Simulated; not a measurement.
# Rb3AlAu: one candidate of a structure search

Aim: relax a trial structure of Rb3AlAu and see where it ends.

Program: an electronic-structure code. Level of theory: DFT PBE, scalar-relativistic, plane waves, PAW. These are calculated values, not measurements.

## Step 1: Starting point

It takes space group Pm-3m (No. 221, cubic). Conventional cell: a = 5.371 Å, b = 5.371 Å, c = 5.371 Å, α = 90.00°, β = 90.00°, γ = 90.00°. Rb (site symmetry 4/mmm) has 2 Au at 2.69 Å as nearest neighbours. Around Al (site symmetry m-3m) lie 12 Rb at 3.80 Å. Au (site symmetry m-3m) has 6 Rb at 2.69 Å as nearest neighbours.

Structure file:

```
Rb Al Au
1.0
     5.37073    0.00000    0.00000
     0.00000    5.37073    0.00000
     0.00000    0.00000    5.37073
Rb Al Au
3 1 1
Direct
  0.50000 0.00000 0.00000
  0.00000 0.50000 0.00000
  0.00000 0.00000 0.50000
  0.50000 0.50000 0.50000
  0.00000 0.00000 0.00000
```

The cell is invented: species swapped into a database cell of Ce3SnN (Pm-3m, No. 221), with Rb on the Ce sites, Al on the Sn sites and Au on the N sites. Lengths come from tabulated atomic sizes and are only a guess.

## Step 2: The guess as it stands, on a coarse mesh

input.yaml

```yaml
crystal:
  lattice:
    - [5.37073387, 0.0, 0.0]
    - [0.0, 5.37073387, 0.0]
    - [0.0, 0.0, 5.37073387]
  atoms:
    - { symbol: Rb, position: [0.5, 0.0, 0.0] }
    - { symbol: Rb, position: [0.0, 0.5, 0.0] }
    - { symbol: Rb, position: [0.0, 0.0, 0.5] }
    - { symbol: Al, position: [0.5, 0.5, 0.5] }
    - { symbol: Au, position: [0.0, 0.0, 0.0] }
basis:
  ecutwfc: 420
kpoints:
  mp_grid: { grid: [4, 4, 4] }
hamiltonian:
  xc: pbe
scf:
  occupations: { method: gaussian, width: 0.1 }
  lower_state_search: "off"
output:
  forces: true
  stress: true
  eigenvalues: true
```

Run with:

```sh
$ dft run input.yaml --threads 1 --pin off --max-ram 2048MiB --backend cpu --events-out ev --progress --plain --runs-dir out
```

Output (excerpt; [...] marks lines left out):

```text
[...]
SCF converged after 7 iterations
Free energy (F): -23483.609661 eV
[...]
E sigma→0 (E₀):  -23483.596849 eV
Entropy (-TS):   -0.025625 eV (-5.125 meV/atom)
Fermi energy:    7.699642 eV
[...]
--- Forces (eV/Å), atoms counted from 1 ---
  atom   1  Rb    -0.00000000     0.00000000     0.00000000
  atom   2  Rb     0.00000000     0.00000000     0.00000000
  atom   3  Rb    -0.00000000     0.00000000     0.00000000
  atom   4  Al     0.00000000    -0.00000000     0.00000000
  atom   5  Au    -0.00000000    -0.00000000    -0.00000000
[...]
--- Stress (GPa, compression-positive) ---
       17.103018       0.000000       0.000000
       -0.000000      17.103018       0.000000
        0.000000       0.000000      17.103018
  P = ⅓ Tr σ = 17.1030 GPa (171.030 kbar)
--- Band table (eV; the first three rows and the last of 10) ---
[...]
```

It took 4.9 s on 1 thread of Arm Neoverse N1, shared host; peak memory 0.37 GiB.

Read-out: pressure 17.1 GPa, largest force 0.00 eV/Å, gap on this mesh none (metal). A cheap, loose relaxation comes first.

## Step 3: Coarse relaxation

Changes to input.yaml since step 2:

```diff
@@ -24 +24,6 @@
   eigenvalues: true
+relax:
+  adjacent_minimum: "off"
+  f_tol: 0.04
+  max_steps: 70
+  cell: { stress_tol: 0.4 }
```

Run with:

```sh
$ dft run input.yaml --threads 1 --pin off --max-ram 2048MiB --backend cpu --events-out ev --progress --plain --runs-dir out
```

Output:

```text
Warning: RAYON_NUM_THREADS=1 ignored (pool sized by the plan → 1); use --threads N
Engine: dft, aarch64-unknown-linux-gnu
Pseudopotentials: kind: paw
Pseudopotential: Rb, paw, valence charge 9, recommended cutoff 420 eV (normal), Rb.paw
Pseudopotential: Al, paw, valence charge 3, recommended cutoff 420 eV (normal), Al.paw
Pseudopotential: Au, paw, valence charge 19, recommended cutoff 420 eV (normal), Au.paw
Functional definition: PBE
  parameter kappa = 0.804
  parameter beta = 0.06672455060314922
  exchange = pbe_x(kappa = kappa, mu = beta*pi^2/3)
  correlation = pbe_c(beta = beta)
Crystal: 5 atoms, lattice volume = 154.918 Å³
Basis set: ecut = 420 eV, 2969 PW (Γ), exchange–correlation on 72×72×72 points (8 copies of the dense FFT grid, shifted against one another)
Bands: 30, of which v1, the nominal top of the filled ones, is band 25 counted from 1 (24 counted from 0)
Symmetry: 48 space group operations
Space group: Pm-3m (ITA 221), of the structure as read, at distance tolerance 5.4e-5 Å
k-points: 10 of 64
Non-local potential: Rb, projectors of the file, l = 0: 3, l = 1: 2, l = 2: 2
Non-local potential: Al, projectors of the file, l = 0: 2, l = 1: 2, l = 2: 1
Non-local potential: Au, projectors of the file, l = 0: 3, l = 1: 2, l = 2: 2, l = 3: 1
PAW form: soft (Blöchl's): semilocal exchange-correlation on the pseudo side does not see the compensation charge
PAW one-centre angular grid: Rb, 110 points (default); XC on 64 Gauss nodes
PAW one-centre angular grid: Al, 110 points (default); XC on 64 Gauss nodes
PAW one-centre angular grid: Au, 590 points (default); XC on 64 Gauss nodes
Initial density: superposition of atomic densities (neutral atoms: chi_scale 0, normalization atom), corrected by the library's trained network
Initial wavefunctions: pseudopotential atomic-orbital guess
Functional: x = pbe(κ = 0.804, μ = 0.2195149727645171), c = pbe(β = 0.06672455060314922)
SCF iter   1: F=—  HF=-23483.653450 eV  |F-HF|=—  |Δ(HF+E_count)|=         —  Δρ=4.84e-3  dr2=1.45e-1  ethr=1.77e-3  ⟨swp⟩=7.9  Hψ=1440  notcnv=0
preconditioner: auto → Resta (q_TF=auto, 2.252 Å⁻¹)  ε∞=4.2  [insulator: Δε(μ)=0.233 eV  Ē_g=9.938 eV  σ=0.100 eV  W_gap=0.61  n_scr=26 (ndim 8)  ℏωp=17.6 eV  f_vac=0.000  D(μ)=5.28/eV (n_scr^D=32)  ε∞_Penn≈4.2]
SCF iter   2: F=—  HF=-23483.619585 eV  |F-HF|=—  |Δ(HF+E_count)|=   3.39e-2  Δρ=2.42e-3  dr2=3.49e-2  ethr=2.95e-4  ⟨swp⟩=2.0  Hψ=428  notcnv=0  defer=3
SCF iter   3: F=—  HF=-23483.610187 eV  |F-HF|=—  |Δ(HF+E_count)|=   9.40e-3  Δρ=8.83e-4  dr2=3.68e-3  ethr=7.12e-5  ⟨swp⟩=2.6  Hψ=472  notcnv=0  defer=3
SCF iter   4: F=—  HF=-23483.609575 eV  |F-HF|=—  |Δ(HF+E_count)|=   6.12e-4  Δρ=3.28e-4  dr2=2.56e-4  ethr=7.50e-6  ⟨swp⟩=2.2  Hψ=452  notcnv=0  defer=5
SCF iter   5: F=—  HF=-23483.609617 eV  |F-HF|=—  |Δ(HF+E_count)|=   4.22e-5  Δρ=1.06e-4  dr2=1.90e-5  ethr=5.22e-7  ⟨swp⟩=2.5  Hψ=501  notcnv=0  defer=7
SCF iter   6: F=—  HF=-23483.609661 eV  |F-HF|=—  |Δ(HF+E_count)|=   4.35e-5  Δρ=2.91e-5  dr2=1.60e-6  ethr=3.88e-8  ⟨swp⟩=2.0  Hψ=533  notcnv=0  defer=7
SCF iter   7: F=-23483.609661 eV  HF=-23483.609661 eV  |F-HF|=1.31e-8  |Δ(HF+E_count)|=   1.47e-7  Δρ=4.70e-6  dr2=3.44e-8  ethr=2.04e-10  ⟨swp⟩=8.8  Hψ=1594  notcnv=0
SCF 1 converged in 7 iterations: F = -23483.609661 eV  dr2 = 3.44e-8
relax step   1: F+E_penalty+E_count = -23483.60966081 eV  Δ(F+E_penalty+E_count) = +0.000e0 eV  max|allowed force component| = 6.958e-29 eV/Å  Δτ_max = 0.0000 Å  P = +17.103 GPa  Ω = 154.918 Å³  (7 SCF iters, dr2 threshold 1.00e-7 eV, accepted)
Crystal: 5 atoms, lattice volume = 178.697 Å³
Basis set: ecut = 420 eV, 3431 PW (Γ), exchange–correlation on 72×72×72 points (8 copies of the dense FFT grid, shifted against one another)
Initial density: handed on by an earlier stage of this run
Initial wavefunctions: those handed on with the density
iter 1 solved again at ethr=5.15e-4 eV; its pass at ethr=3.10e-3 eV (dr2=2.52e-1 eV) is discarded
SCF iter   1: F=—  HF=-23485.611618 eV  |F-HF|=—  |Δ(HF+E_count)|=         —  Δρ=7.97e-3  dr2=2.57e-1  ethr=5.15e-4  ⟨swp⟩=1.0  Hψ=1730  notcnv=0
preconditioner: auto → Resta (q_TF=auto, 2.199 Å⁻¹)  ε∞=3.7  [insulator: Δε(μ)=0.197 eV  Ē_g=9.977 eV  σ=0.100 eV  W_gap=0.57  n_scr=26 (ndim 8)  ℏωp=16.4 eV  f_vac=0.000  D(μ)=5.69/eV (n_scr^D=32)  ε∞_Penn≈3.7]
SCF iter   2: F=—  HF=-23485.542305 eV  |F-HF|=—  |Δ(HF+E_count)|=   6.93e-2  Δρ=3.66e-3  dr2=2.45e-2  ethr=5.15e-4  ⟨swp⟩=2.6  Hψ=445  notcnv=0
SCF iter   3: F=—  HF=-23485.534789 eV  |F-HF|=—  |Δ(HF+E_count)|=   7.52e-3  Δρ=1.26e-3  dr2=4.03e-3  ethr=5.01e-5  ⟨swp⟩=2.3  Hψ=507  notcnv=0
SCF iter   4: F=—  HF=-23485.533618 eV  |F-HF|=—  |Δ(HF+E_count)|=   1.17e-3  Δρ=2.14e-4  dr2=1.23e-4  ethr=8.22e-6  ⟨swp⟩=2.0  Hψ=535  notcnv=0
SCF iter   5: F=—  HF=-23485.533617 eV  |F-HF|=—  |Δ(HF+E_count)|=   1.41e-6  Δρ=4.17e-5  dr2=5.21e-6  ethr=2.50e-7  ⟨swp⟩=2.0  Hψ=374  notcnv=0
SCF iter   6: F=-23485.533618 eV  HF=-23485.533618 eV  |F-HF|=7.10e-8  |Δ(HF+E_count)|=   6.36e-7  Δρ=7.34e-6  dr2=1.10e-7  ethr=1.02e-9  ⟨swp⟩=9.5  Hψ=1613  notcnv=0
SCF 2 converged in 6 iterations: F = -23485.533618 eV  dr2 = 1.10e-7
relax step   2: F+E_penalty+E_count = -23485.53361763 eV  Δ(F+E_penalty+E_count) = -1.924e0 eV  max|allowed force component| = 1.817e-29 eV/Å  Δτ_max = 0.0000 Å  P = +9.527 GPa  Ω = 178.697 Å³  energy of the carried Pulay correction = -1.887e-3 eV  (6 SCF iters, dr2 threshold 5.00e-7 eV, accepted)
Crystal: 5 atoms, lattice volume = 204.793 Å³
Basis set: ecut = 420 eV, 3959 PW (Γ), exchange–correlation on 72×72×72 points (8 copies of the dense FFT grid, shifted against one another)
iter 1 solved again at ethr=4.65e-4 eV; its pass at ethr=3.10e-3 eV (dr2=2.28e-1 eV) is discarded
SCF iter   1: F=—  HF=-23486.735531 eV  |F-HF|=—  |Δ(HF+E_count)|=         —  Δρ=7.36e-3  dr2=2.34e-1  ethr=4.65e-4  ⟨swp⟩=1.0  Hψ=1676  notcnv=0
preconditioner: auto → Kerker (q_TF=auto, 2.150 Å⁻¹)  [metal: Δε(μ)=0.066 eV  Ē_g=9.762 eV  σ=0.100 eV  W_gap=0.34  n_scr=32 (ndim 8)  ℏωp=15.4 eV  f_vac=0.000  D(μ)=5.87/eV (n_scr^D=32)]
SCF iter   2: F=—  HF=-23486.683414 eV  |F-HF|=—  |Δ(HF+E_count)|=   5.21e-2  Δρ=3.46e-3  dr2=5.20e-2  ethr=4.65e-4  ⟨swp⟩=2.0  Hψ=397  notcnv=0
SCF iter   3: F=—  HF=-23486.669327 eV  |F-HF|=—  |Δ(HF+E_count)|=   1.41e-2  Δρ=1.15e-3  dr2=9.86e-3  ethr=1.06e-4  ⟨swp⟩=2.0  Hψ=422  notcnv=0
SCF iter   4: F=—  HF=-23486.666279 eV  |F-HF|=—  |Δ(HF+E_count)|=   3.05e-3  Δρ=4.22e-4  dr2=1.06e-3  ethr=2.01e-5  ⟨swp⟩=2.0  Hψ=370  notcnv=0
SCF iter   5: F=—  HF=-23486.666068 eV  |F-HF|=—  |Δ(HF+E_count)|=   2.11e-4  Δρ=2.04e-4  dr2=1.12e-4  ethr=2.16e-6  ⟨swp⟩=2.4  Hψ=450  notcnv=0
SCF iter   6: F=—  HF=-23486.666608 eV  |F-HF|=—  |Δ(HF+E_count)|=   5.40e-4  Δρ=6.81e-5  dr2=1.44e-5  ethr=2.29e-7  ⟨swp⟩=2.0  Hψ=530  notcnv=0  defer=1
SCF iter   7: F=—  HF=-23486.666608 eV  |F-HF|=—  |Δ(HF+E_count)|=   2.57e-7  Δρ=1.15e-5  dr2=5.68e-7  ethr=2.94e-8  ⟨swp⟩=2.0  Hψ=375  notcnv=0  defer=1
SCF iter   8: F=-23486.666608 eV  HF=-23486.666608 eV  |F-HF|=1.26e-8  |Δ(HF+E_count)|=   2.60e-7  Δρ=4.36e-6  dr2=7.59e-8  ethr=1.02e-9  ⟨swp⟩=8.0  Hψ=1299  notcnv=0
SCF 3 converged in 8 iterations: F = -23486.666608 eV  dr2 = 7.59e-8
relax step   3: F+E_penalty+E_count = -23486.66660778 eV  Δ(F+E_penalty+E_count) = -1.133e0 eV  max|allowed force component| = 2.356e-29 eV/Å  Δτ_max = 0.0000 Å  P = +4.861 GPa  Ω = 204.793 Å³  energy of the carried Pulay correction = -3.673e-3 eV  (8 SCF iters, dr2 threshold 5.00e-7 eV, accepted)
[... 13 lines left out ...]
relax step   4: F+E_penalty+E_count = -23487.24454737 eV  Δ(F+E_penalty+E_count) = -5.779e-1 eV  max|allowed force component| = 2.142e-30 eV/Å  Δτ_max = 0.0000 Å  P = +1.883 GPa  Ω = 233.313 Å³  energy of the carried Pulay correction = -5.356e-3 eV  (8 SCF iters, dr2 threshold 5.00e-7 eV, accepted)
[... 12 lines left out ...]
relax step   5: F+E_penalty+E_count = -23487.38573554 eV  Δ(F+E_penalty+E_count) = -1.412e-1 eV  max|allowed force component| = 4.891e-30 eV/Å  Δτ_max = 0.0000 Å  P = +0.203 GPa  Ω = 255.779 Å³  energy of the carried Pulay correction = -6.522e-3 eV  (7 SCF iters, dr2 threshold 5.00e-7 eV, accepted)
[... 12 lines left out ...]
relax step   6: F+E_penalty+E_count = -23487.51020382 eV  Δ(F+E_penalty+E_count) = -1.245e-1 eV  max|allowed force component| = 5.075e-30 eV/Å  Δτ_max = 0.0000 Å  P = +0.991 GPa  Ω = 255.779 Å³  stress off target by 9.91e-1 GPa  SCF on the basis re-selected at this cell (its energy is not comparable with the rows above)  (7 SCF iters)
[... 13 lines left out ...]
relax step   7: F+E_penalty+E_count = -23487.57427786 eV  Δ(F+E_penalty+E_count) = -6.407e-2 eV  max|allowed force component| = 8.493e-30 eV/Å  Δτ_max = 0.0000 Å  P = +0.427 GPa  Ω = 270.699 Å³  energy of the carried Pulay correction = -7.113e-4 eV  (7 SCF iters, dr2 threshold 5.00e-7 eV, accepted)
[... 12 lines left out ...]
relax step   8: F+E_penalty+E_count = -23487.59217908 eV  Δ(F+E_penalty+E_count) = -1.790e-2 eV  max|allowed force component| = 1.050e-29 eV/Å  Δτ_max = 0.0000 Å  P = +0.066 GPa  Ω = 283.213 Å³  energy of the carried Pulay correction = -1.507e-3 eV  (7 SCF iters, dr2 threshold 4.57e-7 eV, accepted)
iter 1 solved again at ethr=2.50e-6 eV; its pass at ethr=3.10e-3 eV (dr2=1.22e-3 eV) is discarded
SCF iter   1: F=—  HF=-23487.588613 eV  |F-HF|=—  |Δ(HF+E_count)|=         —  Δρ=1.97e-4  dr2=8.72e-6  ethr=2.50e-6  ⟨swp⟩=3.0  Hψ=2174  notcnv=0
eigensolver tolerance schedule: the retry pair's looser diagonalisation over-reported the residual by 139.33 of it (diagonalisation noise at 0.13 of the residual, at the tolerance the schedule requests for it); recorded, not acted on — ethr = c·dr2/N_el stays at c = 1.0e-1
preconditioner: auto → Kerker (q_TF=auto, 2.037 Å⁻¹)  [metal: Δε(μ)=0.045 eV  Ē_g=9.245 eV  σ=0.100 eV  W_gap=0.25  n_scr=32 (ndim 8)  ℏωp=13.1 eV  f_vac=0.000  D(μ)=7.23/eV (n_scr^D=56)]
SCF iter   2: F=—  HF=-23487.592211 eV  |F-HF|=—  |Δ(HF+E_count)|=   3.60e-3  Δρ=9.91e-5  dr2=1.05e-6  ethr=1.78e-8  ⟨swp⟩=2.0  Hψ=491  notcnv=0
SCF iter   3: F=—  HF=-23487.593268 eV  |F-HF|=—  |Δ(HF+E_count)|=   1.06e-3  Δρ=1.97e-5  dr2=1.14e-7  ethr=2.15e-9  ⟨swp⟩=2.1  Hψ=549  notcnv=0
SCF iter   4: F=—  HF=-23487.593312 eV  |F-HF|=—  |Δ(HF+E_count)|=   4.41e-5  Δρ=1.70e-6  dr2=2.15e-8  ethr=2.33e-10  ⟨swp⟩=2.0  Hψ=388  notcnv=0
SCF iter   5: F=—  HF=-23487.593312 eV  |F-HF|=—  |Δ(HF+E_count)|=   1.31e-7  Δρ=8.43e-7  dr2=7.32e-9  ethr=4.38e-11  ⟨swp⟩=2.0  Hψ=376  notcnv=0
SCF iter   6: F=-23487.593312 eV  HF=-23487.593312 eV  |F-HF|=1.96e-10  |Δ(HF+E_count)|=  6.84e-10  Δρ=2.19e-7  dr2=3.59e-10  ethr=6.53e-12  ⟨swp⟩=6.1  Hψ=1094  notcnv=0
SCF 9 converged in 6 iterations: F = -23487.593312 eV  dr2 = 3.59e-10
relax step   9: F+E_penalty+E_count = -23487.59331226 eV  Δ(F+E_penalty+E_count) = -1.133e-3 eV  max|allowed force component| = 3.204e-29 eV/Å  Δτ_max = 0.0000 Å  P = +0.061 GPa  Ω = 283.213 Å³  stress off target by 6.14e-2 GPa  SCF on the basis re-selected at this cell (its energy is not comparable with the rows above)  (6 SCF iters)
basis re-selected at this cell: Δ(F+E_penalty+E_count) = -1.133e-3 eV, ΔP = -0.004 GPa vs the last step (what re-selecting the basis moved, of the pressure what is left beyond the Pulay correction that the steps carried, after the strain that the cell walked since its last selection, with what the two solves' SCF thresholds leave and, on support functions, any second-order correction that the steps lacked; it is no measure of the basis error at this ecutwfc). This SCF's stress stands 6.14e-2 GPa from its target on what of the cell is left free (relax.cell.stress_tol is 4.00e-1 GPa) and its largest allowed force component is 3.20e-29 eV/Å (relax.f_tol is 4.00e-2 eV/Å): within both
SCF converged after 6 iterations
Free energy (F): -23487.593312 eV
Harris-Foulkes:  -23487.593312 eV  (|F-HF|=1.96e-10)
Internal energy: -23487.557169 eV  (E = F + TS)
E sigma→0 (E₀):  -23487.575241 eV
Entropy (-TS):   -0.036143 eV (-7.229 meV/atom)
Fermi energy:    3.093332 eV
--- Per-component energies (eV) ---
  E_band       = -835.968902
  E_kinetic    = 1201.543029
  E_local      = -6707.207626  (includes V_loc(G=0)·N_el)
  E_nonlocal   = 603.870678
  E_hartree    = 2625.985185
  E_xc         = -654.602518
  E_vxc        = -708.020355  (∫ρ·V_xc dr)
  E_paw        = -18028.313177  (= ΣΔE_a)
  E_vpaw       = -478.125102  (= ΣTr[D̂ρ^β])
  E_aug_tail   = 0.001403  (compensation charges beyond the density's cutoff)
  E_ewald      = -2528.834144
  E_smearing   = -0.036143  (= −TS)
  E_closure    = -0.000000  (closes the sum)
  Σ components = -23487.593312   (vs F -23487.593312, Δ=0.00e0)
--- Forces (eV/Å), atoms counted from 1 ---
  atom   1  Rb    -0.00000000    -0.00000000     0.00000000
  atom   2  Rb    -0.00000000     0.00000000    -0.00000000
  atom   3  Rb     0.00000000    -0.00000000    -0.00000000
  atom   4  Al    -0.00000000     0.00000000     0.00000000
  atom   5  Au    -0.00000000    -0.00000000     0.00000000
  max |Σ_I F_I| component: 3.96e-29 eV/Å
--- Stress (GPa, compression-positive) ---
        0.061425      -0.000000       0.000000
       -0.000000       0.061425      -0.000000
        0.000000      -0.000000       0.061425
  P = ⅓ Tr σ = 0.0614 GPa (0.614 kbar)
--- Band table (eV; the first three rows and the last of 10) ---
  k-point 0: bands = ["-101.9450", "-53.3975", "-53.3975", "-53.3975", "-24.9337", "-24.9205", "-24.9205", "-9.1301", "-9.1301", "-9.1301", "-9.0299", "-9.0299", "-9.0299", "-8.9758", "-8.9758", "-8.9758", "-1.2664", "-0.7194", "-0.7194", "-0.6408", "-0.6408", "-0.6408", "-0.3361", "3.6614", "3.6614", "3.6614", "4.6759", "4.8444", "4.8444", "6.1489"]
  k-point 1: bands = ["-101.9450", "-53.3975", "-53.3975", "-53.3975", "-24.9319", "-24.9219", "-24.9205", "-9.1218", "-9.1179", "-9.1179", "-9.0349", "-9.0349", "-9.0312", "-9.0121", "-8.9841", "-8.9841", "-1.1626", "-0.7187", "-0.6653", "-0.6400", "-0.6230", "-0.6230", "-0.2009", "3.0756", "3.6631", "3.6631", "4.3913", "5.1054", "5.4751", "5.4751"]
  k-point 2: bands = ["-101.9450", "-53.3975", "-53.3975", "-53.3975", "-24.9293", "-24.9242", "-24.9205", "-9.1013", "-9.1013", "-9.1007", "-9.0607", "-9.0449", "-9.0449", "-9.0325", "-8.9918", "-8.9918", "-1.0475", "-0.7181", "-0.6654", "-0.6392", "-0.6050", "-0.6050", "0.0121", "2.7896", "3.6675", "3.6675", "3.8859", "5.1929", "5.1929", "5.5052"]
  k-point 9: bands = ["-101.9450", "-53.3975", "-53.3975", "-53.3975", "-24.9242", "-24.9242", "-24.9242", "-9.2603", "-9.1118", "-9.1118", "-9.1118", "-9.0161", "-9.0161", "-8.9816", "-8.9816", "-8.9816", "-0.9680", "-0.5696", "-0.5696", "-0.5696", "-0.4371", "-0.4371", "0.7893", "3.2351", "3.2351", "3.2351", "3.5550", "3.5550", "3.5550", "6.7693"]
--- Relaxed structure (7 steps of the walk, 7 accepted, 2 SCFs on fresh bases) ---
  F+E_penalty+E_count = -23487.59331226 eV   max|allowed force component| = 3.204e-29 eV/Å   (the final SCF, on the basis selected at the relaxed cell)
  cell:  # Å, volume = 283.2126 Å³
    - [6.5670577687428535, 9.693847386749085e-33, 2.567906592516313e-34]
    - [5.585196838722982e-33, 6.5670577687428535, -1.1555579666323415e-33]
    - [3.3382785702712086e-33, -1.1555579666323415e-33, 6.5670577687428535]
  atoms:
    - { symbol: Rb, position: [0.49999999999999994, 4.111914168565745e-34, 8.128202426230948e-35] }
    - { symbol: Rb, position: [-7.6739793494723035e-34, 0.49999999999999994, 9.323526312442402e-35] }
    - { symbol: Rb, position: [-9.586497567409317e-34, 6.454748985531457e-35, 0.49999999999999994] }
    - { symbol: Al, position: [0.49999999999999994, 0.49999999999999994, 0.49999999999999994] }
    - { symbol: Au, position: [2.3404441692002523e-33, -3.896755869046715e-34, -1.2192303639348318e-34] }
```

It took 59 s on 1 thread of Arm Neoverse N1, shared host; peak memory 0.47 GiB.

Relaxation path:

```
step  E - E(step 1) (eV/cell)  largest force component (eV/Å)  pressure (GPa)  volume (Å³)
   1                   0.0000                          0.0000           17.10       154.92
   2                  -1.9240                          0.0000            9.53       178.70
   3                  -3.0569                          0.0000            4.86       204.79
   4                  -3.6349                          0.0000            1.88       233.31
   5                  -3.7761                          0.0000            0.20       255.78
   6                  -3.9005                          0.0000            0.99       255.78
   7                  -3.9646                          0.0000            0.43       270.70
   8                  -3.9825                          0.0000            0.07       283.21
   9                  -3.9837                          0.0000            0.06       283.21
```

Step 1 is the start. Steps 6, 9 each repeat the geometry before them on a plane-wave basis chosen anew, so the energy can jump there without any move.

|  | before | after | change |
| --- | --- | --- | --- |
| a (Å) | 5.371 | 6.567 | +22.3 % |
| b (Å) | 5.371 | 6.567 | +22.3 % |
| c (Å) | 5.371 | 6.567 | +22.3 % |
| volume (Å³/atom) | 30.98 | 56.64 | +82.8 % |
| shortest distance (Å) | 2.685 | 3.284 | +22.3 % |
| space group (0.01 Å) | Pm-3m | Pm-3m | same |

Forces and stress were held to the start's 48 operations: a distortion of lower symmetry was not tested.

(Part 1 of 2 ends here.)
